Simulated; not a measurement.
# CHGaN (sextet): from Hartree-Fock to the top rungs, cc-pVDZ

How much of the correlation energy of CHGaN (sextet) does each wave-function method recover here?

Computed with an electronic-structure code, Gaussian basis. Level: cc-pVDZ, core rule «outside noble gas», up to 16 orbitals frozen.

To be run: UHF; CCSD(T) on ROHF; CCSD(T) on UHF; BCCD(T) on ROHF; CISD as a restricted active space (open shells left free, so some higher excitations enter); CCSDT(Q) on ROHF; CCSDT(Q) on UHF; CASSCF and NEVPT2, 13 electrons in 11 orbitals.

31 further runs of the same task are left out: 5 for a known fault of the program, 18 that didn't finish, 8 set aside as unsound or not needed. Runs told in other sessions of the task aren't counted.

## Step 1: The geometry

The geometry is a PBE0/def2-TZVP stationary point (not a proven minimum) of the parent state, kept for this charge and spin. No spin-orbit coupling is included. The filled d shell of Ga may be among the frozen orbitals whatever the setting's name suggests.

4 atoms, charge 0, spin multiplicity 6.

Atoms are counted from 1 here; the program's logs count them from 0.

Bond lengths: C1–N2 1.205 Å, C1–H4 1.088 Å, N2–Ga3 1.781 Å. Angles: N2–C1–H4 136.7°, C1–N2–Ga3 172.1°.

In the tables R marks a restricted open-shell determinant and U an unrestricted one; 'frontier' is the active space of 13 electrons in 11 orbitals; energies count from the table's Hartree-Fock row.

## Step 2: UHF

The input, in.yaml:

```yaml
crystal:
  periodic: [false, false, false]
  atoms:
    - {symbol: C, position_ang: [-0.000013, -0.230756, 0.823313]}
    - {symbol: N, position_ang: [0.000044, -0.079578, -0.372411]}
    - {symbol: Ga, position_ang: [0.000002, -0.100506, -2.152825]}
    - {symbol: H, position_ang: [-0.000033, 0.410841, 1.701924]}
basis:
  gaussian: {orbitals: cc-pVDZ}
magnetization: {spin_polarized: true, initial_magnetization: 5}
hamiltonian: {xc: hf}
output: {orbitals: {seedname: orbitals}}
```

The run is started by

```console
dft run in.yaml --threads 1 --pin off --events-out ev --progress --plain --max-ram 2393MiB
```

Output:

```text
Functional definition: HF
  name "HF"
  cite "Fock, Z. Phys. 61, 126 (1930) doi:10.1007/BF01340294"
  parent pbe
  exchange = exact_x
  correlation = 0
637 factors; integrals over basis functions are off by at most 1.2e-3 eV
mean field evaluation 1: about -54850.7167 eV, gradient 1.4e1 eV
mean field evaluation 2: about -54850.7239 eV, gradient 1.4e1 eV
mean field evaluation 4: about -54852.7507 eV, gradient 2.5e0 eV
mean field evaluation 8: about -54852.8895 eV, gradient 2.9e-1 eV
mean field evaluation 16: about -54852.8925 eV, gradient 4.8e-3 eV
mean field evaluation 32: about -54853.3503 eV, gradient 4.4e-1 eV
mean field evaluation 64: about -54853.1417 eV, gradient 4.0e-1 eV
mean field evaluation 96: about -54852.1190 eV, gradient 7.3e0 eV
mean field evaluation 128: about -54853.4872 eV, gradient 9.4e-2 eV
mean field evaluation 160: about -54853.2155 eV, gradient 2.8e0 eV
mean field evaluation 192: about -54852.8925 eV, gradient 1.2e-2 eV
mean field evaluation 224: about -54852.4687 eV, gradient 6.0e0 eV
mean field -54853.49251314 eV, -2015.8286688251 hartree, gradient 2.0e-5 eV, S^2 8.803229; 7 other end points of the search recorded, 0 dependent functions left out
reference -54853.49251314 eV, -2015.8286688251 hartree; 25, 20 occupied and 35, 40 virtual orbitals, 637 factors
Total energy: -54853.49251314 eV, -2015.8286688251 hartree
```

Run time: 6.5 s. Hardware: 1 thread of AMD EPYC 7B13, shared host.

From the report: ⟨S²⟩ of the determinant 8.803 (pure sextet: 8.75).

## Step 3: CCSD(T) on ROHF

in.yaml: that of step 2 with these lines changed.

```diff
@@ -9,4 +9,4 @@
   gaussian: {orbitals: cc-pVDZ}
-magnetization: {spin_polarized: true, initial_magnetization: 5}
-hamiltonian: {xc: hf}
-output: {orbitals: {seedname: orbitals}}
+magnetization: {spin_polarized: false, initial_magnetization: 5}
+correlation: {method: ccsd_t, electrons: outside_noble_gas}
+output: {forces: true}
```

Same command.

Output, shortened:

```text
Functional definition: HF
  name "HF"
  cite "Fock, Z. Phys. 61, 126 (1930) doi:10.1007/BF01340294"
  parent pbe
[...]
637 factors; integrals over basis functions are off by at most 1.2e-3 eV
[...]
mean field -54853.17070806 eV, -2015.8168427067 hartree, gradient 1.9e-6 eV, S^2 8.750000; 18 other end points of the search recorded, 0 dependent functions left out
[...]
determinant -54853.17070806 eV, -2015.8168427067 hartree, with singles and doubles -54860.77922534 eV, -2016.0964505594 hartree
determinant -54852.63614908 eV, -2015.7971980267 hartree, with singles and doubles -54860.07341787 eV, -2016.0705126134 hartree
determinant -54852.63527065 eV, -2015.7971657448 hartree, with singles and doubles -54860.10637438 eV, -2016.0717237428 hartree
determinant -54852.47341818 eV, -2015.7912177763 hartree, with singles and doubles -54859.78642868 eV, -2016.0599659552 hartree
[...]
reference -54853.17070806 eV, -2015.8168427067 hartree; 9, 4 occupied and 35, 40 virtual orbitals, 637 factors
second order -6.67526730 eV of doubles, -0.15639876 eV of singles
cycle   1  -7.60968653 eV  change   -1.2e-3 eV  update   2.9e-3
[...]
cycle  14  -7.61353919 eV  change    2.3e-8 eV  update   1.6e-7
perturbative correction -0.25408092 eV, -0.0093373015 hartree
[...]
Total energy: -54861.03832817 eV, -2016.1059724128 hartree
Atom 0 at    -0.000013    -0.230756     0.823313 Å, force    -0.000487    -3.272825    11.366216 eV/Å
Atom 1 at     0.000044    -0.079578    -0.372411 Å, force     0.000469     1.964040    -7.562165 eV/Å
Atom 2 at     0.000002    -0.100506    -2.152825 Å, force    -0.000014     0.108682    -3.845572 eV/Å
Atom 3 at    -0.000033     0.410841     1.701924 Å, force     0.000032     1.200103     0.041521 eV/Å
Dipole moment:    -0.000013     0.090060     0.497975 e Å
```

Run time: 26 s. Hardware: 1 thread of AMD EPYC 7B13, shared host.

From the report: correlation -7.8676 eV; T1 0.021; largest double amplitude 0.07.

## Step 4: CCSD(T) on UHF

in.yaml: that of step 3 with these lines changed.

```diff
@@ -9,3 +9,3 @@
   gaussian: {orbitals: cc-pVDZ}
-magnetization: {spin_polarized: false, initial_magnetization: 5}
+magnetization: {spin_polarized: true, initial_magnetization: 5}
 correlation: {method: ccsd_t, electrons: outside_noble_gas}
```

The command is unchanged.

Output, shortened:

```text
Functional definition: HF
  name "HF"
  cite "Fock, Z. Phys. 61, 126 (1930) doi:10.1007/BF01340294"
  parent pbe
[...]
637 factors; integrals over basis functions are off by at most 1.2e-3 eV
[...]
mean field -54853.49251314 eV, -2015.8286688251 hartree, gradient 2.6e-6 eV, S^2 8.803229; 19 other end points of the search recorded, 0 dependent functions left out
determinant -54853.49251314 eV, -2015.8286688251 hartree, with singles and doubles -54860.80581813 eV, -2016.0974278265 hartree
determinant -54852.94797759 eV, -2015.8086575130 hartree, with singles and doubles -54860.10117642 eV, -2016.0715327212 hartree
determinant -54852.89249654 eV, -2015.8066186220 hartree, with singles and doubles -54860.13428260 eV, -2016.0727493509 hartree
determinant -54852.75585610 eV, -2015.8015971783 hartree, with singles and doubles -54859.81258243 eV, -2016.0609270878 hartree
[...]
reference -54853.49251314 eV, -2015.8286688251 hartree; 9, 4 occupied and 35, 40 virtual orbitals, 637 factors
second order -6.42747292 eV of doubles, -0.00000000 eV of singles
cycle   1  -7.31529343 eV  change   -2.0e-3 eV  update   3.8e-3
[...]
cycle  15  -7.32217570 eV  change    4.1e-8 eV  update   9.2e-8
perturbative correction -0.24497397 eV, -0.0090026274 hartree
[...]
Total energy: -54861.05966281 eV, -2016.1067564465 hartree
Atom 0 at    -0.000013    -0.230756     0.823313 Å, force    -0.000486    -3.273517    11.335830 eV/Å
Atom 1 at     0.000044    -0.079578    -0.372411 Å, force     0.000467     1.962471    -7.533238 eV/Å
Atom 2 at     0.000002    -0.100506    -2.152825 Å, force    -0.000014     0.108644    -3.843027 eV/Å
Atom 3 at    -0.000033     0.410841     1.701924 Å, force     0.000033     1.202402     0.040436 eV/Å
Dipole moment:    -0.000013     0.090003     0.498040 e Å
```

Run time: 25 s. Hardware: 1 thread of AMD EPYC 7B13, shared host.

From the report: ⟨S²⟩ of the determinant 8.803 (pure sextet: 8.75); correlation -7.5671 eV; T1 0.022; largest double amplitude 0.08.

## Step 5: BCCD(T) on ROHF

in.yaml: that of step 4 with these lines changed.

```diff
@@ -9,4 +9,3 @@
   gaussian: {orbitals: cc-pVDZ}
-magnetization: {spin_polarized: true, initial_magnetization: 5}
-correlation: {method: ccsd_t, electrons: outside_noble_gas}
-output: {forces: true}
+magnetization: {spin_polarized: false, initial_magnetization: 5}
+correlation: {method: bccd_t, electrons: outside_noble_gas}
```

The command is unchanged.

Output, shortened:

```text
Functional definition: HF
  name "HF"
  cite "Fock, Z. Phys. 61, 126 (1930) doi:10.1007/BF01340294"
  parent pbe
[...]
637 factors; integrals over basis functions are off by at most 1.2e-3 eV
[...]
mean field -54853.17070806 eV, -2015.8168427067 hartree, gradient 1.9e-6 eV, S^2 8.750000; 18 other end points of the search recorded, 0 dependent functions left out
[...]
determinant -54853.17070806 eV, -2015.8168427067 hartree, with singles and doubles -54860.77922534 eV, -2016.0964505594 hartree
determinant -54852.63614908 eV, -2015.7971980267 hartree, with singles and doubles -54860.07341787 eV, -2016.0705126134 hartree
determinant -54852.63527065 eV, -2015.7971657448 hartree, with singles and doubles -54860.10637438 eV, -2016.0717237428 hartree
determinant -54852.47341818 eV, -2015.7912177763 hartree, with singles and doubles -54859.78642868 eV, -2016.0599659552 hartree
determinant -54850.66998799 eV, -2015.7249429392 hartree, with singles and doubles -54858.35183840 eV, -2016.0072457349 hartree
determinant -54850.00536578 eV, -2015.7005185236 hartree, with singles and doubles -54857.71748723 eV, -2015.9839337591 hartree
16 core orbitals not correlated, not the lowest: weight in the atoms' cores, before any rotation towards them, 0.785 or more for the frozen orbitals, at most 0.211 for the correlated occupied ones
reference -54853.17070806 eV, -2015.8168427067 hartree; 9, 4 occupied and 35, 40 virtual orbitals, 637 factors
second order -6.67526730 eV of doubles, -0.15639876 eV of singles
cycle   1  -7.60161914 eV  change    6.9e-3 eV  update   7.6e-3
[...]
cycle  11  -7.60550805 eV  change   -2.5e-6 eV  update   1.1e-5
perturbative correction -0.26055577 eV, -0.0095752480 hartree
Total energy: -54861.03677188 eV, -2016.1059152203 hartree
```

It took 20 s on 1 thread of AMD EPYC 7B13, shared host.

From the report: correlation -7.8661 eV; largest double amplitude 0.07.

## Step 6: CISD as a restricted active space (open shells left free, so some higher excitations enter)

in.yaml: that of step 5 with these lines changed.

```diff
@@ -10,2 +10,2 @@
 magnetization: {spin_polarized: false, initial_magnetization: 5}
-correlation: {method: bccd_t, electrons: outside_noble_gas}
+correlation: {active_space: {ras: {orbitals: [4, 5, 35], electrons: 13, max_holes: 2, max_particles: 2}, fixed_orbitals: true}}
```

Same command.

Output, shortened:

```text
Functional definition: HF
  name "HF"
  cite "Fock, Z. Phys. 61, 126 (1930) doi:10.1007/BF01340294"
  parent pbe
[...]
637 factors; integrals over basis functions are off by at most 1.2e-3 eV
[...]
mean field -54853.17070806 eV, -2015.8168427067 hartree, gradient 1.9e-6 eV, S^2 8.750000; 14 other end points of the search recorded, 0 dependent functions left out
reference -54853.17070806 eV, -2015.8168427067 hartree; 25, 20 occupied and 35, 40 virtual orbitals, 637 factors
state -54858.76362145 eV, -2016.0223784827 hartree
Total energy: -54858.76362145 eV, -2016.0223784827 hartree
```

Run time: 33 s. Hardware: 1 thread of AMD EPYC 7B13, shared host; peak memory 0.29 GiB.

From the report: 985,226 determinants.

## Step 7: CCSDT(Q) on ROHF

in.yaml: that of step 6 with these lines changed.

```diff
@@ -10,2 +10,2 @@
 magnetization: {spin_polarized: false, initial_magnetization: 5}
-correlation: {active_space: {ras: {orbitals: [4, 5, 35], electrons: 13, max_holes: 2, max_particles: 2}, fixed_orbitals: true}}
+correlation: {method: ccsdt_q, electrons: outside_noble_gas}
```

Same command.

Output, shortened:

```text
Functional definition: HF
  name "HF"
  cite "Fock, Z. Phys. 61, 126 (1930) doi:10.1007/BF01340294"
  parent pbe
[...]
1138 factors; integrals over basis functions are off by at most 1.8e-7 eV
[...]
mean field -54853.17095014 eV, -2015.8168516029 hartree, gradient 2.1e-6 eV, S^2 8.750000; 18 other end points of the search recorded, 0 dependent functions left out
[...]
determinant -54853.17095014 eV, -2015.8168516029 hartree, with singles and doubles -54860.77946606 eV, -2016.0964594059 hartree
determinant -54852.63640139 eV, -2015.7972072986 hartree, with singles and doubles -54860.07366674 eV, -2016.0705217591 hartree
determinant -54852.63552061 eV, -2015.7971749307 hartree, with singles and doubles -54860.10662071 eV, -2016.0717327954 hartree
determinant -54852.47367802 eV, -2015.7912273251 hartree, with singles and doubles -54859.78668386 eV, -2016.0599753330 hartree
determinant -54850.67026208 eV, -2015.7249530116 hartree, with singles and doubles -54858.35210293 eV, -2016.0072554561 hartree
determinant -54850.00562142 eV, -2015.7005279181 hartree, with singles and doubles -54857.71774001 eV, -2015.9839430487 hartree
16 core orbitals not correlated, not the lowest: weight in the atoms' cores, before any rotation towards them, 0.785 or more for the frozen orbitals, at most 0.211 for the correlated occupied ones
reference -54853.17095014 eV, -2015.8168516029 hartree; 9, 4 occupied and 35, 40 virtual orbitals, 1138 factors
second order -6.67527682 eV of doubles, -0.15640009 eV of singles
cycle   1  -7.29573755 eV  change   -4.6e-1 eV  update   7.7e-2
[...]
cycle  32  -7.95414839 eV  change   -4.1e-7 eV  update   1.5e-7
perturbative correction -0.03317662 eV, -0.0012192183 hartree
Total energy: -54861.15827514 eV, -2016.1103803829 hartree
```

Wall time 2.5 min (1 thread of AMD EPYC 7B13, shared host); peak memory 0.95 GiB.

From the report: correlation -7.9873 eV; T1 0.022; largest double amplitude 0.25.

## Step 8: CCSDT(Q) on UHF

in.yaml: that of step 7 with these lines changed.

```diff
@@ -9,3 +9,3 @@
   gaussian: {orbitals: cc-pVDZ}
-magnetization: {spin_polarized: false, initial_magnetization: 5}
+magnetization: {spin_polarized: true, initial_magnetization: 5}
 correlation: {method: ccsdt_q, electrons: outside_noble_gas}
```

Launched as before.

Output, shortened:

```text
Functional definition: HF
  name "HF"
  cite "Fock, Z. Phys. 61, 126 (1930) doi:10.1007/BF01340294"
  parent pbe
[...]
1138 factors; integrals over basis functions are off by at most 1.8e-7 eV
[...]
mean field -54853.49275431 eV, -2015.8286776881 hartree, gradient 2.6e-6 eV, S^2 8.803228; 19 other end points of the search recorded, 0 dependent functions left out
determinant -54853.49275431 eV, -2015.8286776881 hartree, with singles and doubles -54860.80605842 eV, -2016.0974366570 hartree
determinant -54852.94822899 eV, -2015.8086667517 hartree, with singles and doubles -54860.10142648 eV, -2016.0715419110 hartree
determinant -54852.89274744 eV, -2015.8066278423 hartree, with singles and doubles -54860.13452900 eV, -2016.0727584060 hartree
determinant -54852.75611557 eV, -2015.8016067136 hartree, with singles and doubles -54859.81283835 eV, -2016.0609364926 hartree
determinant -54850.92567698 eV, -2015.7343393364 hartree, with singles and doubles -54858.37785640 eV, -2016.0082018788 hartree
determinant -54850.32960081 eV, -2015.7124339411 hartree, with singles and doubles -54857.79123210 eV, -2015.9866438333 hartree
determinant -54850.29714983 eV, -2015.7112413896 hartree, with singles and doubles -54857.75864015 eV, -2015.9854461013 hartree
16 core orbitals not correlated, not the lowest: weight in the atoms' cores, before any rotation towards them, 0.754 or more for the frozen orbitals, at most 0.240 for the correlated occupied ones
reference -54853.49275431 eV, -2015.8286776881 hartree; 9, 4 occupied and 35, 40 virtual orbitals, 1138 factors
second order -6.42748309 eV of doubles, -0.00000000 eV of singles
cycle   1  -6.94679716 eV  change   -5.2e-1 eV  update   8.0e-2
[...]
cycle  29  -7.65772979 eV  change   -9.7e-7 eV  update   5.9e-7
perturbative correction -0.03337921 eV, -0.0012266635 hartree
Total energy: -54861.18386332 eV, -2016.1113207309 hartree
```

It took 2.2 min on 1 thread of AMD EPYC 7B13, shared host; peak memory 0.81 GiB.

From the report: ⟨S²⟩ of the determinant 8.803 (pure sextet: 8.75); correlation -7.6911 eV; T1 0.024; largest double amplitude 0.25.

## Step 9: CASSCF and NEVPT2, 13 electrons in 11 orbitals

in.yaml: that of step 8 with these lines changed.

```diff
@@ -9,3 +9,3 @@
   gaussian: {orbitals: cc-pVDZ}
-magnetization: {spin_polarized: true, initial_magnetization: 5}
-correlation: {method: ccsdt_q, electrons: outside_noble_gas}
+magnetization: {spin_polarized: false, initial_magnetization: 5}
+correlation: {method: sc_nevpt2, electrons: outside_noble_gas, active_space: {window: {electrons: 13, orbitals: 11}}}
```

Same command.

Output, shortened:

```text
Functional definition: HF
  name "HF"
  cite "Fock, Z. Phys. 61, 126 (1930) doi:10.1007/BF01340294"
  parent pbe
[...]
637 factors; integrals over basis functions are off by at most 1.2e-3 eV
[...]
mean field -54853.17070806 eV, -2015.8168427067 hartree, gradient 1.9e-6 eV, S^2 8.750000; 14 other end points of the search recorded, 0 dependent functions left out
reference -54853.17070806 eV, -2015.8168427067 hartree; 25, 20 occupied and 35, 40 virtual orbitals, 637 factors
state -54855.00709531 eV, -2015.8843286933 hartree
state -54855.00709531 eV, -2015.8843286933 hartree; corrected -54859.65632939 eV, -2016.0551848943 hartree
state -54854.74302194 eV, -2015.8746241761 hartree
state -54854.74302194 eV, -2015.8746241761 hartree; corrected -54859.75360527 eV, -2016.0587597171 hartree
state -54854.74302194 eV, -2015.8746241761 hartree; corrected -54859.75360527 eV, -2016.0587597171 hartree
WARN: the results are in doubt because another end's mean lies 0.264 eV lower, and its corrected mean 0.097 eV higher
Total energy: -54859.75360527 eV, -2016.0587597171 hartree
In doubt: another end's mean lies 0.264 eV lower, and its corrected mean 0.097 eV higher
```

Wall time 16 s (1 thread of AMD EPYC 7B13, shared host).

From the report: 18,150 determinants; active occupations 2.00, 2.00, 1.98, 1.90, 1.03, 1.00, 1.00, 1.00, 0.97, 0.10, 0.02. Mind the lines of doubt at the end of the log.

## Step 10: All levels against the top one

No level here is safe as a reference; RCCSDT(Q) serves as a yardstick only. Rows without a time are mean-field rows or come out of runs for another level: lower rungs of the coupled-cluster runs, CASSCF and MRCISD of the multireference runs, or the Hartree-Fock search. The times of RCCSD(T), UCCSD(T) include forces.

Differences are taken before rounding.

| method | energy from the lowest ROHF (kcal/mol) | from RCCSDT(Q) (kcal/mol) | time |
| --- | --- | --- | --- |
| ROHF | 0.00 | +184.20 |  |
| UHF | -7.42 | +176.78 |  |
| RMP2 | -157.54 | +26.66 |  |
| UMP2 | -155.64 | +28.56 |  |
| RCCSD | -175.57 | +8.63 |  |
| UCCSD | -176.27 | +7.92 |  |
| RCCSD(T) | -181.43 | +2.77 | 26 s |
| UCCSD(T) | -181.92 | +2.27 | 25 s |
| BCCD(T) | -181.40 | +2.80 | 20 s |
| RCCSDT | -183.43 | +0.77 |  |
| UCCSDT | -184.02 | +0.18 |  |
| RCCSDT(Q) | -184.20 | 0 | 2.5 min |
| UCCSDT(Q) | -184.79 | -0.59 | 2.2 min |

Among the levels timed on like hardware and quicker than the yardstick, those that no quicker one beats, quickest first: BCCD(T) (20 s, +2.80 kcal/mol); UCCSD(T) (25 s, +2.27 kcal/mol); UCCSDT(Q) (2.2 min, -0.59 kcal/mol).

Not comparable, so not listed: CISD as a restricted active space (open shells left free, so some higher excitations enter) (they don't share determinant, frozen orbitals or solution with the rows shown, or repeat one).

Left out of the table: CASSCF frontier, NEVPT2 frontier (the active space lost an orbital or holds another state than full CI finds).

## Step 11: What came out

```
                     quantity            value
RCCSDT(Q) from the ROHF energy       -7.9876 eV
          RMP2 from RCCSDT(Q)  +26.66 kcal/mol
          UMP2 from RCCSDT(Q)  +28.56 kcal/mol
         RCCSD from RCCSDT(Q)   +8.63 kcal/mol
      RCCSD(T) from RCCSDT(Q)   +2.77 kcal/mol
      UCCSD(T) from RCCSDT(Q)   +2.27 kcal/mol
     UCCSDT(Q) from RCCSDT(Q)   -0.59 kcal/mol
                T1 diagnostic            0.021
```

RCCSD(T) lands +2.77 kcal/mol from the yardstick (1.5 % of the correlation energy). CCSD(T) misses by +2.77 kcal/mol on the restricted determinant and by +2.27 kcal/mol on the unrestricted one; the two need not hold the same state or core.
